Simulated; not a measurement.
# AgCl: energies, forces and stress near the listed structure

Aim: see how energy, forces, stress and gap of AgCl answer to moves of single atoms, random distortions, further strains and shifts, other functionals. Nothing is relaxed unless a step says so.

Program: an electronic-structure code. Level of theory: DFT PBEsol, scalar-relativistic, plane waves, PAW. These are calculated values, not measurements.

## Step 1: The system as given

Symmetry: Pm-3m, No. 221, cubic system. Conventional cell: a = 3.434 Å, b = 3.434 Å, c = 3.434 Å, α = 90.00°, β = 90.00°, γ = 90.00°. Ag (site symmetry m-3m) is surrounded by 8 Cl at 2.97 Å. Cl (site symmetry m-3m) is surrounded by 8 Ag at 2.97 Å.

Structure file:

```
Ag Cl
1.0
     3.43397    0.00000    0.00000
     0.00000    3.43397    0.00000
     0.00000    0.00000    3.43397
Ag Cl
1 1
Direct
  0.00000 0.00000 0.00000
  0.50000 0.50000 0.50000
```

The structure comes from the Materials Project (structure only).

## Step 2: A random distortion, cell strained

Against the listed cell: strain xx, yy, zz, yz, xz, xy = -3.4, -1.7, -3.0, -0.5, +0.0, -0.3 %; atoms moved by 0.25 Å root mean square, at most 0.25 Å.

input.yaml

```yaml
crystal:
  lattice:
    - [3.3185228277, -0.0119158863, -0.0011332111]
    - [-0.0119158863, 3.3769690482, -0.0156589169]
    - [-0.0011332111, -0.0156589169, 3.3323960787]
  atoms:
    - { symbol: Ag, position: [-0.045635187, -0.0182383496, 0.0537132936] }
    - { symbol: Cl, position: [0.545635187, 0.5182383496, 0.4462867064] }
basis:
  ecutwfc: 420
kpoints:
  mp_grid: { grid: [10, 10, 10] }
hamiltonian:
  xc: pbesol
scf:
  occupations: { method: gaussian, width: 0.05 }
output:
  forces: true
  stress: true
  eigenvalues: true
  populations: true
```

On the command line:

```console
$ dft run input.yaml --threads 1 --pin off --max-ram 1331MiB --backend cpu --events-out ev --progress --plain --runs-dir out
```

Output, cut to the lines that bear on the results:

```text
Warning: RAYON_NUM_THREADS=1 ignored (pool sized by the plan → 1); use --threads N
[...]
Pseudopotentials: kind: paw
Pseudopotential: Ag, paw, valence charge 19, recommended cutoff 420 eV (normal), Ag.paw
Pseudopotential: Cl, paw, valence charge 7, recommended cutoff 420 eV (normal), Cl.paw
Functional definition: PBEsol
[...]
Crystal: 2 atoms, lattice volume = 37.343 Å³
Basis set: ecut = 420 eV, 739 PW (Γ), exchange–correlation on 48×48×48 points (8 copies of the dense FFT grid, shifted against one another)
Bands: 17, of which v1, the nominal top of the filled ones, is band 13 counted from 1 (12 counted from 0)
Symmetry: 1 space group operations
Space group: P1 (ITA 1), of the structure as read, at distance tolerance 3.3e-5 Å
k-points: 504 of 1000 (time reversal used)
[...]
SCF iter   1: F=—  HF=-8583.455198 eV  |F-HF|=—  |Δ(HF+E_count)|=         —  Δρ=7.30e-3  dr2=2.01e-2  ethr=1.77e-3  ⟨swp⟩=5.5  Hψ=40692  notcnv=0
[...]
SCF iter   6: F=-8583.449467 eV  HF=-8583.449466 eV  |F-HF|=2.80e-8  |Δ(HF+E_count)|=   2.81e-7  Δρ=1.34e-5  dr2=2.44e-8  ethr=3.85e-10  ⟨swp⟩=5.0  Hψ=38036  notcnv=0
[...]
SCF converged after 6 iterations
Free energy (F): -8583.449467 eV
[...]
E sigma→0 (E₀):  -8583.449467 eV
Fermi energy:    10.131731 eV
[...]
--- Forces (eV/Å), atoms counted from 1 ---
  atom   1  Ag     0.48381023     0.31091894    -0.48622040
  atom   2  Cl    -0.48380884    -0.31091399     0.48622146
[...]
--- Stress (GPa, compression-positive) ---
        4.075721       1.410020      -2.703210
        1.410020       5.374048      -1.718442
       -2.703211      -1.718442       3.332676
  P = ⅓ Tr σ = 4.2608 GPa (42.608 kbar)
--- Band table (eV; the first three rows and the last of 504) ---
  k-point 0: bands = ["-80.0360", "-43.5969", "-43.5844", "-43.5690", "-5.5256", "6.0771", "6.1883", "6.6472", "7.4224", "7.7082", "8.5667", "8.6589", "8.6961", "10.3866", "17.9849", "18.4390", "23.9748"]
[...]
--- Löwdin populations: 2 sites ---
  site symbol       q [e]
     0     Ag     18.4162
     1     Cl      7.4663
  spilling = 0.004519 (of n_electrons = 26.000000)
```

It took 57 s on 1 thread of an x86-64 CPU, shared host; peak memory 0.59 GiB.

Site by site:

```tsv
atom	Löwdin electrons
Ag1	18.42
Cl2	7.47
```

## Step 3: A distortion of lower symmetry

Against the listed cell: strain xx, yy, zz, yz, xz, xy = -3.6, -3.6, -3.6, +2.0, -2.0, +2.0 %; atoms moved by 0.10 Å root mean square, at most 0.10 Å.

input.yaml

```yaml
crystal:
  lattice:
    - [3.3114831831, 0.06867946, -0.06867946]
    - [0.06867946, 3.3114831831, 0.06867946]
    - [-0.06867946, 0.06867946, 3.3114831831]
  atoms:
    - { symbol: Ag, position: [0.0168128948, -0.0168128948, 0.0168128948] }
    - { symbol: Cl, position: [0.4831871052, 0.5168128948, 0.4831871052] }
basis:
  ecutwfc: 420
kpoints:
  mp_grid: { grid: [10, 10, 10] }
hamiltonian:
  xc: pbesol
scf:
  occupations: { method: gaussian, width: 0.05 }
output:
  forces: true
  stress: true
  eigenvalues: true
  populations: true
```

On the command line:

```console
$ dft run input.yaml --threads 1 --pin off --max-ram 1331MiB --backend cpu --events-out ev --progress --plain --runs-dir out
```

Output, cut to the lines that bear on the results:

```text
Warning: RAYON_NUM_THREADS=1 ignored (pool sized by the plan → 1); use --threads N
[...]
[... 4 set-up lines as earlier in the session ...]
[...]
Crystal: 2 atoms, lattice volume = 36.266 Å³
Basis set: ecut = 420 eV, 715 PW (Γ), exchange–correlation on 48×48×48 points (8 copies of the dense FFT grid, shifted against one another)
Bands: 17, of which v1, the nominal top of the filled ones, is band 13 counted from 1 (12 counted from 0)
Symmetry: 6 space group operations
Space group: R3m (ITA 160), of the structure as read, at distance tolerance 3.3e-5 Å
k-points: 116 of 1000 (time reversal used)
[...]
SCF converged after 6 iterations
Free energy (F): -8583.538929 eV
[...]
E sigma→0 (E₀):  -8583.538929 eV
Fermi energy:    10.646240 eV
[...]
--- Forces (eV/Å), atoms counted from 1 ---
  atom   1  Ag    -0.20364726     0.20364726    -0.20364726
  atom   2  Cl     0.20363653    -0.20363653     0.20363653
[...]
--- Stress (GPa, compression-positive) ---
        2.511265      -0.228949       0.228949
       -0.228949       2.511265      -0.228949
        0.228949      -0.228949       2.511265
  P = ⅓ Tr σ = 2.5113 GPa (25.113 kbar)
--- Band table (eV; the first three rows and the last of 116) ---
  k-point 0: bands = ["-79.5588", "-43.1108", "-43.1008", "-43.1008", "-5.0688", "6.9039", "6.9039", "7.6270", "8.1950", "8.1950", "8.5914", "8.6315", "8.6315", "10.8181", "19.2154", "19.2154", "24.4106"]
[...]
--- Löwdin populations: 2 sites ---
  site symbol       q [e]
     0     Ag     18.4211
     1     Cl      7.4672
  spilling = 0.004295 (of n_electrons = 26.000000)
```

It took 14 s on 1 thread of an x86-64 CPU, shared host; peak memory 0.37 GiB.

Site by site:

```tsv
atom	Löwdin electrons
Ag1	18.42
Cl2	7.47
```

## Step 4: Changed: starting moments, chi_scale 0.1, spin_polarized true

input.yaml

```yaml
crystal:
  lattice:
    - [3.3114831831, 0.06867946, -0.06867946]
    - [0.06867946, 3.3114831831, 0.06867946]
    - [-0.06867946, 0.06867946, 3.3114831831]
  atoms:
    - { symbol: Ag, position: [0.0168128948, -0.0168128948, 0.0168128948], spin: 2.0 }
    - { symbol: Cl, position: [0.4831871052, 0.5168128948, 0.4831871052], spin: 0.5 }
basis:
  ecutwfc: 420
kpoints:
  mp_grid: { grid: [10, 10, 10] }
hamiltonian:
  xc: pbesol
scf:
  occupations: { method: gaussian, width: 0.05 }
  initial_density: { chi_scale: 0.1 }
output:
  forces: true
  eigenvalues: true
  stress: true
magnetization:
  spin_polarized: true
```

On the command line:

```console
$ dft run input.yaml --threads 1 --pin off --max-ram 1331MiB --backend cpu --events-out ev --progress --plain --runs-dir out
```

Output, cut to the lines that bear on the results:

```text
Warning: RAYON_NUM_THREADS=1 ignored (pool sized by the plan → 1); use --threads N
[...]
[... 4 set-up lines as earlier in the session ...]
[...]
Crystal: 2 atoms, lattice volume = 36.266 Å³
Basis set: ecut = 420 eV, 715 PW (Γ), exchange–correlation on 48×48×48 points (8 copies of the dense FFT grid, shifted against one another)
Bands: 19, of which v1, the nominal top of the filled ones, is band 13 counted from 1 (12 counted from 0)
[... 2 set-up lines as earlier in the session ...]
Magnetic group: BNS 160.65 (UNI 1295), of the structure as read, at distance tolerance 3.3e-5 Å
k-points: 116 of 1000 (time reversal used)
[...]
Starting moments: Σ|m| = 2.5 μB on 2 of 2 sites
[...]
WARN: the starting moments were not kept: the SCF closed with an absolute magnetisation of 1.6e-6 μB, where they sum to 2.5 μB in size (2 sites). That is at most 0.1 of that sum. Measured as dr2_m measures the in/out step, that magnetisation stands 4.2e-13 eV from none, at or under the [...]
SCF converged after 14 iterations
Magnetization: -0.0000 μB (13.0000 up, 13.0000 down)
Absolute magnetization: 0.0000 μB (∫|ρ↑−ρ↓|, with the PAW one-centre terms)
Spin contamination: 0.0000 ħ² per cell (⟨S²⟩ above its minimum at these occupations)
Per-site moments (μB) at R_I (Å): [(1.7918296904183818e-7, 1.057652576891367), (5.501130809025273e-7, 1.057652576891367)]
Free energy (F): -8583.538929 eV
[...]
E sigma→0 (E₀):  -8583.538929 eV
Fermi energy:    10.646192 eV
[...]
--- Forces (eV/Å), atoms counted from 1 ---
  atom   1  Ag    -0.20364565     0.20364565    -0.20364565
  atom   2  Cl     0.20364038    -0.20364038     0.20364038
[...]
--- Stress (GPa, compression-positive) ---
        2.511196      -0.228949       0.228949
       -0.228949       2.511196      -0.228949
        0.228949      -0.228949       2.511196
  P = ⅓ Tr σ = 2.5112 GPa (25.112 kbar)
--- Band table (eV; the first three rows and the last of 232) ---
  k-point 0 ↑: bands = ["-79.5588", "-43.1108", "-43.1008", "-43.1008", "-5.0689", "6.9039", "6.9039", "7.6269", "8.1950", "8.1950", "8.5914", "8.6314", "8.6314", "10.8180", "19.2154", "19.2154", "24.4105", "24.4105", "25.5813"]
[...]
```

It took 42 s on 1 thread of an x86-64 CPU, shared host; peak memory 0.44 GiB.

```tsv
run	ending	energy change	pressure (GPa)	gap (eV)	force (eV/Å)	cycles	time
step 3	converged	0	2.5	0.35	0.35	6	14 s
variant	converged	0.0 meV/atom	2.5	0.35	0.35	14	42 s
```

With the changed spin polarisation and start the energy stays within 0.5 meV/atom: no moment survives, so both runs end on the same non-magnetic state.

## Step 5: Functional and cell changed: PBE

Against the listed cell: strain xx, yy, zz, yz, xz, xy = -3.8, -3.8, -3.8, +0.0, +0.0, +0.0 %.

input.yaml

```yaml
crystal:
  lattice:
    - [3.3026235327, 0.0, 0.0]
    - [0.0, 3.3026235327, 0.0]
    - [0.0, 0.0, 3.3026235327]
  atoms:
    - { symbol: Ag, position: [0.0, 0.0, 0.0] }
    - { symbol: Cl, position: [0.5, 0.5, 0.5] }
basis:
  ecutwfc: 420
kpoints:
  mp_grid: { grid: [10, 10, 10] }
hamiltonian:
  xc: pbe
scf:
  occupations: { method: gaussian, width: 0.05 }
output:
  forces: true
  stress: true
  eigenvalues: true
  populations: true
```

On the command line:

```console
$ dft run input.yaml --threads 1 --pin off --max-ram 1331MiB --backend cpu --events-out ev --progress --plain --runs-dir out
```

Output, cut to the lines that bear on the results:

```text
Warning: RAYON_NUM_THREADS=1 ignored (pool sized by the plan → 1); use --threads N
[...]
[... 3 set-up lines as earlier in the session ...]
Functional definition: PBE
[...]
Crystal: 2 atoms, lattice volume = 36.023 Å³
Basis set: ecut = 420 eV, 739 PW (Γ), exchange–correlation on 48×48×48 points (8 copies of the dense FFT grid, shifted against one another)
Bands: 17, of which v1, the nominal top of the filled ones, is band 13 counted from 1 (12 counted from 0)
Symmetry: 48 space group operations
Space group: Pm-3m (ITA 221), of the structure as read, at distance tolerance 3.3e-5 Å
k-points: 56 of 1000
[...]
SCF iter   1: F=—  HF=-8670.531155 eV  |F-HF|=—  |Δ(HF+E_count)|=         —  Δρ=1.91e-3  dr2=6.48e-4  ethr=1.77e-3  ⟨swp⟩=5.4  Hψ=4522  notcnv=0
[...]
SCF iter   6: F=-8670.531555 eV  HF=-8670.531555 eV  |F-HF|=1.42e-10  |Δ(HF+E_count)|=   4.41e-8  Δρ=2.96e-6  dr2=2.96e-9  ethr=6.71e-11  ⟨swp⟩=2.0  Hψ=3118  notcnv=0
[...]
SCF converged after 6 iterations
Free energy (F): -8670.531555 eV
[...]
E sigma→0 (E₀):  -8670.531555 eV
Fermi energy:    10.836232 eV
[...]
--- Forces (eV/Å), atoms counted from 1 ---
  atom   1  Ag    -0.00000000    -0.00000000     0.00000000
  atom   2  Cl     0.00000000    -0.00000000     0.00000000
[...]
--- Stress (GPa, compression-positive) ---
        7.353151       0.000000       0.000000
        0.000000       7.353151       0.000000
       -0.000000       0.000000       7.353151
  P = ⅓ Tr σ = 7.3532 GPa (73.532 kbar)
--- Band table (eV; the first three rows and the last of 56) ---
  k-point 0: bands = ["-79.3772", "-42.9022", "-42.9022", "-42.9022", "-4.8451", "7.2508", "7.2508", "8.4494", "8.4494", "8.4494", "8.6152", "8.6152", "8.6152", "11.1511", "19.6623", "19.6623", "25.1072"]
[...]
--- Löwdin populations: 2 sites ---
  site symbol       q [e]
     0     Ag     18.4102
     1     Cl      7.4892
  spilling = 0.003867 (of n_electrons = 26.000000)
```

Run time: 5.6 s. Hardware: 1 thread of an x86-64 CPU, shared host; peak memory 0.33 GiB.

By site:

```tsv
atom	Löwdin electrons
Ag1	18.41
Cl2	7.49
```

## Step 6: Changing settings: xc_grid 3, dispersion d4, mixing.algorithm anderson, mixing.beta 0.5, mixing.ndim 4

input.yaml: that of step 5 with these lines changed.

```diff
@@ -10,2 +10,3 @@
   ecutwfc: 420
+  xc_grid: 3
 kpoints:
@@ -14,8 +15,9 @@
   xc: pbe
+  dispersion: d4
 scf:
   occupations: { method: gaussian, width: 0.05 }
+  mixing: { algorithm: anderson, beta: 0.5, ndim: 4 }
 output:
   forces: true
+  eigenvalues: true
   stress: true
-  eigenvalues: true
-  populations: true
```

On the command line:

```console
$ dft run input.yaml --threads 1 --pin off --max-ram 1331MiB --backend cpu --events-out ev --progress --plain --runs-dir out
```

Output, cut to the lines that bear on the results:

```text
Warning: RAYON_NUM_THREADS=1 ignored (pool sized by the plan → 1); use --threads N
[...]
[... 4 set-up lines as earlier in the session ...]
[...]
Crystal: 2 atoms, lattice volume = 36.023 Å³
Basis set: ecut = 420 eV, 739 PW (Γ), exchange–correlation on 72×72×72 points (27 copies of the dense FFT grid, shifted against one another)
Bands: 17, of which v1, the nominal top of the filled ones, is band 13 counted from 1 (12 counted from 0)
[... 2 set-up lines as earlier in the session ...]
k-points: 56 of 1000
[...]
SCF iter   1: F=—  HF=-8671.318581 eV  |F-HF|=—  |Δ(HF+E_count)|=         —  Δρ=1.91e-3  dr2=6.48e-4  ethr=1.77e-3  ⟨swp⟩=5.4  Hψ=4522  notcnv=0
[...]
SCF converged after 5 iterations
Stability not checked: this state was not tested for a lower state beside it, because the mixer in use, unlike msr1, does not test its closes by its own steps (another_mixer; see scf.mixing.algorithm and scf.lower_state_search)
Free energy (F): -8671.318974 eV
[...]
E sigma→0 (E₀):  -8671.318974 eV
Fermi energy:    10.836235 eV
[...]
--- Forces (eV/Å), atoms counted from 1 ---
  atom   1  Ag    -0.00000000     0.00000000     0.00000000
  atom   2  Cl     0.00000000     0.00000000     0.00000000
[...]
--- Stress (GPa, compression-positive) ---
        4.190975       0.000000       0.000000
        0.000000       4.190975       0.000000
        0.000000       0.000000       4.190975
  P = ⅓ Tr σ = 4.1910 GPa (41.910 kbar)
--- Band table (eV; the first three rows and the last of 56) ---
  k-point 0: bands = ["-79.3772", "-42.9022", "-42.9022", "-42.9022", "-4.8451", "7.2508", "7.2508", "8.4494", "8.4494", "8.4494", "8.6152", "8.6152", "8.6152", "11.1511", "19.6623", "19.6623", "25.1072"]
[...]
```

Wall time 4.6 s (1 thread of an x86-64 CPU, shared host); peak memory 0.34 GiB.

```tsv
run	ending	energy change	pressure (GPa)	gap (eV)	force (eV/Å)	cycles	time
step 5	converged	0	7.4	0.64	0.00	6	5.6 s
variant	converged	-393.7 meV/atom (offset of the dispersion model)	4.2	0.64	0.00	5	4.6 s
```

Changing the numerical grids, dispersion term and mixing moves the energy by -393.7 meV/atom, and the pressure goes from 7.4 to 4.2 GPa.

## Step 7: One atom moved

What differs from the listed cell: atom 2 (Cl) moved by 0.09 Å.

input.yaml

```yaml
crystal:
  lattice:
    - [3.433973, 0.0, 0.0]
    - [0.0, 3.433973, 0.0]
    - [0.0, 0.0, 3.433973]
  atoms:
    - { symbol: Ag, position: [0.0, 0.0, 0.0] }
    - { symbol: Cl, position: [0.5129063333, 0.5162523118, 0.4839952149] }
basis:
  ecutwfc: 420
kpoints:
  mp_grid: { grid: [10, 10, 10] }
hamiltonian:
  xc: pbesol
scf:
  occupations: { method: gaussian, width: 0.05 }
output:
  forces: true
  stress: true
  eigenvalues: true
```

On the command line:

```console
$ dft run input.yaml --threads 1 --pin off --max-ram 1331MiB --backend cpu --events-out ev --progress --plain --runs-dir out
```

Output, cut to the lines that bear on the results:

```text
Warning: RAYON_NUM_THREADS=1 ignored (pool sized by the plan → 1); use --threads N
[...]
[... 4 set-up lines as earlier in the session ...]
[...]
Crystal: 2 atoms, lattice volume = 40.494 Å³
Basis set: ecut = 420 eV, 751 PW (Γ), exchange–correlation on 48×48×48 points (8 copies of the dense FFT grid, shifted against one another)
Bands: 17, of which v1, the nominal top of the filled ones, is band 13 counted from 1 (12 counted from 0)
[... 1 set-up line as earlier in the session ...]
Space group: P1 (ITA 1), of the structure as read, at distance tolerance 3.4e-5 Å
k-points: 504 of 1000 (time reversal used)
[...]
SCF iter   1: F=—  HF=-8583.517333 eV  |F-HF|=—  |Δ(HF+E_count)|=         —  Δρ=7.04e-3  dr2=2.34e-2  ethr=1.77e-3  ⟨swp⟩=5.6  Hψ=40318  notcnv=0
[...]
SCF iter   6: F=-8583.510158 eV  HF=-8583.510158 eV  |F-HF|=1.62e-9  |Δ(HF+E_count)|=   1.38e-8  Δρ=6.01e-6  dr2=7.63e-9  ethr=3.85e-10  ⟨swp⟩=5.1  Hψ=36662  notcnv=0
[...]
SCF converged after 6 iterations
Free energy (F): -8583.510158 eV
[...]
E sigma→0 (E₀):  -8583.510158 eV
Fermi energy:    8.519686 eV
[...]
--- Forces (eV/Å), atoms counted from 1 ---
  atom   1  Ag    -0.00530324    -0.00692846     0.00680279
  atom   2  Cl     0.00532807     0.00695958    -0.00683355
[...]
--- Stress (GPa, compression-positive) ---
       -4.484181       0.031495      -0.031033
        0.031495      -4.489465      -0.038806
       -0.031033      -0.038806      -4.489036
  P = ⅓ Tr σ = -4.4876 GPa (-44.876 kbar)
--- Band table (eV; the first three rows and the last of 504) ---
  k-point 0: bands = ["-81.2136", "-44.7613", "-44.7613", "-44.7611", "-6.2731", "5.5351", "5.5388", "6.4378", "6.4869", "6.4975", "6.8164", "6.8206", "6.8441", "8.7234", "17.4540", "17.4615", "21.8348"]
[...]
```

It took 49 s on 1 thread of an x86-64 CPU, shared host; peak memory 0.63 GiB.

## Step 8: One atom moved

What differs from the listed cell: atom 1 (Ag) moved by 0.37 Å.

input.yaml: that of step 7 with these lines changed.

```diff
@@ -6,4 +6,4 @@
   atoms:
-    - { symbol: Ag, position: [0.0, 0.0, 0.0] }
-    - { symbol: Cl, position: [0.5129063333, 0.5162523118, 0.4839952149] }
+    - { symbol: Ag, position: [-0.0511128072, -0.0928312482, -0.0263630494] }
+    - { symbol: Cl, position: [0.5, 0.5, 0.5] }
 basis:
```

On the command line:

```console
$ dft run input.yaml --threads 1 --pin off --max-ram 1331MiB --backend cpu --events-out ev --progress --plain --runs-dir out
```

Output, cut to the lines that bear on the results:

```text
Warning: RAYON_NUM_THREADS=1 ignored (pool sized by the plan → 1); use --threads N
[...]
[... 4 set-up lines as earlier in the session ...]
[...]
Crystal: 2 atoms, lattice volume = 40.494 Å³
Basis set: ecut = 420 eV, 751 PW (Γ), exchange–correlation on 48×48×48 points (8 copies of the dense FFT grid, shifted against one another)
Bands: 17, of which v1, the nominal top of the filled ones, is band 13 counted from 1 (12 counted from 0)
[... 2 set-up lines as earlier in the session ...]
k-points: 504 of 1000 (time reversal used)
[...]
SCF iter   1: F=—  HF=-8583.513261 eV  |F-HF|=—  |Δ(HF+E_count)|=         —  Δρ=7.17e-3  dr2=2.33e-2  ethr=1.77e-3  ⟨swp⟩=5.7  Hψ=40573  notcnv=0
[...]
SCF iter   6: F=-8583.506241 eV  HF=-8583.506241 eV  |F-HF|=1.61e-8  |Δ(HF+E_count)|=   6.47e-8  Δρ=1.02e-5  dr2=1.33e-8  ethr=3.85e-10  ⟨swp⟩=5.0  Hψ=36690  notcnv=0
[...]
SCF converged after 6 iterations
Free energy (F): -8583.506241 eV
[...]
E sigma→0 (E₀):  -8583.506241 eV
Fermi energy:    8.632163 eV
[...]
--- Forces (eV/Å), atoms counted from 1 ---
  atom   1  Ag     0.08092902     0.05072788     0.05495771
  atom   2  Cl    -0.08091534    -0.05070797    -0.05495006
[...]
--- Stress (GPa, compression-positive) ---
       -2.547434       0.798249       0.347725
        0.798249      -2.987476       0.465981
        0.347725       0.465981      -2.310001
  P = ⅓ Tr σ = -2.6150 GPa (-26.150 kbar)
--- Band table (eV; the first three rows and the last of 504) ---
  k-point 0: bands = ["-81.2090", "-44.7666", "-44.7545", "-44.7501", "-6.3533", "5.2423", "5.3972", "5.9438", "6.2336", "6.5069", "7.1508", "7.1841", "7.2133", "8.8465", "16.9016", "17.3492", "21.9771"]
[...]
```

It took 50 s on 1 thread of an x86-64 CPU, shared host; peak memory 0.63 GiB.

Sizes of the forces (eV/Å): Ag1 0.11, Cl2 0.11.

## Step 9: Summary of results

| step | case | energy (meV/atom) | pressure (GPa) | largest force (eV/Å) | gap on the mesh (eV) |
| --- | --- | --- | --- | --- | --- |
| 2 | a random distortion, cell strained | +0.0 | 4.3 | 0.75 | 0.51 |
| 3 | a distortion of lower symmetry | -44.7 | 2.5 | 0.35 | 0.35 |
| 5 | functional and cell changed: PBE | n/a | 7.4 | 0.00 | 0.64 |
| 7 | one atom moved | -30.3 | -4.5 | 0.01 | 0.41 |
| 8 | one atom moved | -28.4 | -2.6 | 0.11 | 0.43 |

Energies are counted from step 2, with the smearing taken to zero. Other atoms or functionals have another zero of energy (n/a). 

In words: Among the distorted cells of the listed formula and level the largest force, 0.75 eV/Å, comes in step 2, shared by 2 atoms. Among the distorted cells of the listed formula and level the gap runs from 0.35 eV to 0.51 eV.

The gaps are Kohn-Sham values of a semilocal functional, not quasiparticle or optical gaps. Such gaps usually fall short of the measured ones.
